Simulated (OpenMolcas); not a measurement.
# Mn³⁺ among point charges: CASSCF and CASPT2 levels and susceptibility, part 2 of 2

Aim: the splitting of the states of Mn³⁺ in the field of 6 point charges, its lowest levels with spin-orbit coupling and its magnetic susceptibility.

OpenMolcas 26.06; ANO-RCC-VDZP, DKH2, active space 4 electrons in 5 orbitals (3d), orbitals: per spin and parity. Surroundings: 6 point charges of -0.8 e arranged as a tetragonal octahedron (D4h), 1.78 Å from the ion, with the axial distance 2.047 Å. Earlier steps stand in the parts before.

### 7 CASPT2: IPEA 0.25, imaginary shift 0.1 (closed shells correlated: 3s 3p)

a.inp reads:

```
>>> COPY JOB001 $Project.JobIph
&CASPT2
Multistate=5 1 2 3 4 5
NoMult
Frozen=2 3
IPEA=0.25
Imaginary=0.1
MaxIter=60
WThr=0.0 0.3 0.05
PrWF=0.5
NoMix
>>> COPY JOB002 $Project.JobIph
&CASPT2
Multistate=45 1 2 3 4 5 6 7 8 9 10 11 12 13 14 15 16 17 18 19 20 21 22
23 24 25 26 27 28 29 30 31 32 33 34 35 36 37 38 39 40 41 42 43 44 45
NoMult
Frozen=2 3
IPEA=0.25
Imaginary=0.1
MaxIter=60
WThr=0.0 0.3 0.05
PrWF=0.5
NoMix
>>> COPY JOB003 $Project.JobIph
&CASPT2
Multistate=50 1 2 3 4 5 6 7 8 9 10 11 12 13 14 15 16 17 18 19 20 21 22
23 24 25 26 27 28 29 30 31 32 33 34 35 36 37 38 39 40 41 42 43 44 45 46
47 48 49 50
NoMult
Frozen=2 3
IPEA=0.25
Imaginary=0.1
MaxIter=60
WThr=0.0 0.3 0.05
PrWF=0.5
NoMix
```

Started as:

```
$ OMP_NUM_THREADS=1 MOLCAS_MEM=1689 MOLCAS_PROJECT=a pymolcas a.inp > a.log
```

Output:

```text
Orbital specifications:
      -----------------------

      Symmetry species                           1   2
                                                ag  au
      Frozen orbitals                            2   3
      Inactive orbitals                          1   3
      Active orbitals                            5   0
      Secondary orbitals                         7  13
      Deleted orbitals                           0   0
      Number of basis functions                 15  19
Type of calculation                        SS-CASPT2
      Fock operator                              state-specific
      IPEA shift                                 0.25
      Real shift                                 0.00
      Imaginary shift                            0.10
      The input orbitals will be transformed to quasi-canonical
Reference energy:       -1159.5107768446
      E2 (Non-variational):      -0.2601832507
      Shift correction:          -0.0000732914
      E2 (Variational):          -0.2602565421
      Total energy:           -1159.7710333866
      Residual norm:              0.0000002419
      Reference weight:           0.96104
      Contributions to the CASPT2 correlation energy
      Active & Virtual Only:         -0.0321945173
      One Inactive Excited:          -0.1269118845
      Two Inactive Excited:          -0.1010768490
Reference energy:       -1159.4995846446
      E2 (Non-variational):      -0.2589881874
      Shift correction:          -0.0000709179
      E2 (Variational):          -0.2590591053
      Total energy:           -1159.7586437500
      Residual norm:              0.0000002698
      Reference weight:           0.96151
      Contributions to the CASPT2 correlation energy
      Active & Virtual Only:         -0.0315566629
      One Inactive Excited:          -0.1265743069
      Two Inactive Excited:          -0.1008572176
::    CASPT2 Root  1     Total energy:  -1159.77103339
::    CASPT2 Root  2     Total energy:  -1159.75864375
::    CASPT2 Root  3     Total energy:  -1159.75884778
::    CASPT2 Root  4     Total energy:  -1159.75246015
::    CASPT2 Root  5     Total energy:  -1159.75246015
Orbital specifications:
      -----------------------

      Symmetry species                           1   2
                                                ag  au
      Frozen orbitals                            2   3
      Inactive orbitals                          1   3
      Active orbitals                            5   0
      Secondary orbitals                         7  13
      Deleted orbitals                           0   0
      Number of basis functions                 15  19
Type of calculation                        SS-CASPT2
      Fock operator                              state-specific
      IPEA shift                                 0.25
      Real shift                                 0.00
      Imaginary shift                            0.10
      The input orbitals will be transformed to quasi-canonical
Reference energy:       -1159.4028224934
      E2 (Non-variational):      -0.2638922190
      Shift correction:          -0.0000819291
      E2 (Variational):          -0.2639741481
      Total energy:           -1159.6667966415
      Residual norm:              0.0000003945
      Reference weight:           0.95977
      Contributions to the CASPT2 correlation energy
      Active & Virtual Only:         -0.0329229314
      One Inactive Excited:          -0.1332153907
      Two Inactive Excited:          -0.0977538970
Reference energy:       -1159.4028224934
      E2 (Non-variational):      -0.2638922189
      Shift correction:          -0.0000819291
      E2 (Variational):          -0.2639741479
      Total energy:           -1159.6667966413
      Residual norm:              0.0000003945
      Reference weight:           0.95977
      Contributions to the CASPT2 correlation energy
      Active & Virtual Only:         -0.0329229262
      One Inactive Excited:          -0.1332153957
      Two Inactive Excited:          -0.0977538969
::    CASPT2 Root  1     Total energy:  -1159.66679664
::    CASPT2 Root  2     Total energy:  -1159.66679664
::    CASPT2 Root  3     Total energy:  -1159.66566106
::    CASPT2 Root  4     Total energy:  -1159.66517159
::    CASPT2 Root  5     Total energy:  -1159.66151060
::    CASPT2 Root  6     Total energy:  -1159.65773416
::    CASPT2 Root  7     Total energy:  -1159.65773416
::    CASPT2 Root  8     Total energy:  -1159.66103604
::    CASPT2 Root  9     Total energy:  -1159.65697465
::    CASPT2 Root 10     Total energy:  -1159.65795708
::    CASPT2 Root 11     Total energy:  -1159.65795707
::    CASPT2 Root 12     Total energy:  -1159.65685465
::    CASPT2 Root 13     Total energy:  -1159.65299468
::    CASPT2 Root 14     Total energy:  -1159.65299468
::    CASPT2 Root 15     Total energy:  -1159.65595826
::    CASPT2 Root 16     Total energy:  -1159.65290654
::    CASPT2 Root 17     Total energy:  -1159.64873706
::    CASPT2 Root 18     Total energy:  -1159.64873706
::    CASPT2 Root 19     Total energy:  -1159.64425552
::    CASPT2 Root 20     Total energy:  -1159.63893658
::    CASPT2 Root 21     Total energy:  -1159.63982156
::    CASPT2 Root 22     Total energy:  -1159.63982156
::    CASPT2 Root 23     Total energy:  -1159.63927949
::    CASPT2 Root 24     Total energy:  -1159.63891988
::    CASPT2 Root 25     Total energy:  -1159.63891987
::    CASPT2 Root 26     Total energy:  -1159.63750887
::    CASPT2 Root 27     Total energy:  -1159.63383762
::    CASPT2 Root 28     Total energy:  -1159.62788224
::    CASPT2 Root 29     Total energy:  -1159.62788224
::    CASPT2 Root 30     Total energy:  -1159.62836442
Orbital specifications:
      -----------------------

      Symmetry species                           1   2
                                                ag  au
      Frozen orbitals                            2   3
      Inactive orbitals                          1   3
      Active orbitals                            5   0
      Secondary orbitals                         7  13
      Deleted orbitals                           0   0
      Number of basis functions                 15  19
Type of calculation                        SS-CASPT2
      Fock operator                              state-specific
      IPEA shift                                 0.25
      Real shift                                 0.00
      Imaginary shift                            0.10
      The input orbitals will be transformed to quasi-canonical
Reference energy:       -1159.3516762238
      E2 (Non-variational):      -0.2662373406
      Shift correction:          -0.0000847992
      E2 (Variational):          -0.2663221398
      Total energy:           -1159.6179983636
      Residual norm:              0.0000003020
      Reference weight:           0.95896
      Contributions to the CASPT2 correlation energy
      Active & Virtual Only:         -0.0318267640
      One Inactive Excited:          -0.1405715175
      Two Inactive Excited:          -0.0938390591
Reference energy:       -1159.3514279937
      E2 (Non-variational):      -0.2665544330
      Shift correction:          -0.0000826612
      E2 (Variational):          -0.2666370941
      Total energy:           -1159.6180650879
      Residual norm:              0.0000002962
      Reference weight:           0.95922
      Contributions to the CASPT2 correlation energy
      Active & Virtual Only:         -0.0320445022
      One Inactive Excited:          -0.1393695350
      Two Inactive Excited:          -0.0951403958
::    CASPT2 Root  1     Total energy:  -1159.61799836
::    CASPT2 Root  2     Total energy:  -1159.61806509
::    CASPT2 Root  3     Total energy:  -1159.61806509
::    CASPT2 Root  4     Total energy:  -1159.61707212
::    CASPT2 Root  5     Total energy:  -1159.61515902
::    CASPT2 Root  6     Total energy:  -1159.61725669
::    CASPT2 Root  7     Total energy:  -1159.61725669
::    CASPT2 Root  8     Total energy:  -1159.60764537
::    CASPT2 Root  9     Total energy:  -1159.61328183
::    CASPT2 Root 10     Total energy:  -1159.61352192
::    CASPT2 Root 11     Total energy:  -1159.60917775
::    CASPT2 Root 12     Total energy:  -1159.61118441
::    CASPT2 Root 13     Total energy:  -1159.61118441
::    CASPT2 Root 14     Total energy:  -1159.60513146
::    CASPT2 Root 15     Total energy:  -1159.60149050
::    CASPT2 Root 16     Total energy:  -1159.60149051
::    CASPT2 Root 17     Total energy:  -1159.60684400
::    CASPT2 Root 18     Total energy:  -1159.60318649
::    CASPT2 Root 19     Total energy:  -1159.59087895
::    CASPT2 Root 20     Total energy:  -1159.59101179
::    CASPT2 Root 21     Total energy:  -1159.59101179
::    CASPT2 Root 22     Total energy:  -1159.59595473
::    CASPT2 Root 23     Total energy:  -1159.58496949
::    CASPT2 Root 24     Total energy:  -1159.58552613
::    CASPT2 Root 25     Total energy:  -1159.57604151
::    CASPT2 Root 26     Total energy:  -1159.56551418
::    CASPT2 Root 27     Total energy:  -1159.56551418
::    CASPT2 Root 28     Total energy:  -1159.56385952
::    CASPT2 Root 29     Total energy:  -1159.54866032
::    CASPT2 Root 30     Total energy:  -1159.54657925
```

This run took 4.2 s in all on 1 thread, shared host.

SS-CASPT2: lowest energy less the reference's lowest, -0.2603 hartree; reference weights 0.946 to 0.962.

Spin-free states, with their symmetry labels:

```tsv
state	degeneracy	E (cm-1)	free-ion L (%)
5B1	1	0	D (100)
5A1	1	2674	D (100)
5B2	1	2719	D (100)
5E	2	4076	D (100)
3E	2	22877	H (84)
3A2	1	23127	H (88)
3B1	1	23234	H (94)
3A1	1	24037	H (97)
3A2	1	24142	H (71)
3E	2	24817	H (65)
3E	2	24866	H (86)
3B2	1	25033	H (95)
3A2	1	25059	P (45)
3B1	1	25256	F (97)
3E	2	25907	H (35)
3B2	1	25926	F (85)
3E	2	26841	F (83)
3A1	1	27825	G (96)
3E	2	28798	F (46)
3B1	1	28917	G (93)
3A2	1	28992	F (62)
3E	2	28996	G (72)
3A1	1	29305	G (100)
3A2	1	30111	G (69)
```

With spin-orbit coupling:

```tsv
E (cm-1)	Degeneracy	Label	2S+1	g
0	1	A1	5	
0	1	A2	5	
42	2	E	5	0.00 0.00 3.42
56	1	B1	5	
2610	1	A1	5	
2630	2	E	5	0.00 0.00 3.54
2680	1	B2	5	
2710	1	B1	5	
2770	1	B2	5	
2780	2	E	5	0.00 0.00 4.11
2820	1	A2	5	
2830	1	A1	5	
3990	2	E	5	0.00 0.00 5.80
4070	1	A2	5	
4170	1	A1	5	
4230	2	E	5	0.00 0.00 2.10
4280	1	B1	5	
4310	1	B2	5	
4350	2	E	5	0.00 0.00 9.92
22840	1	A1	3	
22840	1	B2	3	
22860	2	E	3	0.00 0.00 2.66
22890	1	B1	3	
22930	1	A2	3
```

Powder χT (cm³ K/mol): 1.54 at 2 K, 1.64 at 5 K, 1.80 at 10 K, 2.08 at 20 K, 2.45 at 50 K, 2.59 at 100 K, 2.64 at 150 K, 2.67 at 200 K, 2.69 at 250 K, 2.71 at 300 K.

### 8 The methods side by side

A. CASSCF
B. SS-CASPT2, IPEA 0.25, imaginary shift 0.1 (closed shells correlated: 3s 3p)

```tsv
method	ground state	first state of that spin (cm-1)	first gap with spin-orbit (cm-1)	χT at 300 K
A	5B1	5B2 2456	0.3	2.69
B	5B1	5A1 2674	0.2	2.71
```

### 9 Outcome

This closing draws on all 2 parts.

```
                                            quantity                                                                        value
                                              method  SS-CASPT2, IPEA 0.25, imaginary shift 0.1 (closed shells correlated: 3s 3p)
                              spin-free ground state                                              5B1, 1-fold in its orbital part
first state of the same spin within the active space                                                             5A1 at 2670 cm⁻¹
                                        lowest level                                                                    1-fold A1
                                          next level                                                                     0.2 cm⁻¹
                                         χT at 300 K                                                               2.71 cm³ K/mol
                           effective moment at 300 K                                                                      4.66 μB
```

Cost by method:

```tsv
method	time of its own steps	time with the reference
A. CASSCF	21 s	21 s
B. SS-CASPT2, IPEA 0.25, imaginary shift 0.1, +3s 3p	4.2 s	25 s
```

Times are of one thread on a shared host.

In words: The spin-free ground state (5B1) comes to 100 % from free-ion D terms and keeps the highest spin of the shell. χT at 300 K is 2.71, against 3.01 cm³ K/mol for the spin alone, so spin-orbit coupling lowers it. An active space of the d shell alone favours high spin; real ions in strong fields can be low spin. The field of point charges can differ much from that of real complexes. With metal d orbitals alone active, the gaps between spin states are rough; where two lie within a few thousand cm-1, their order is open. This is an electrostatic model: the charges have no orbitals.
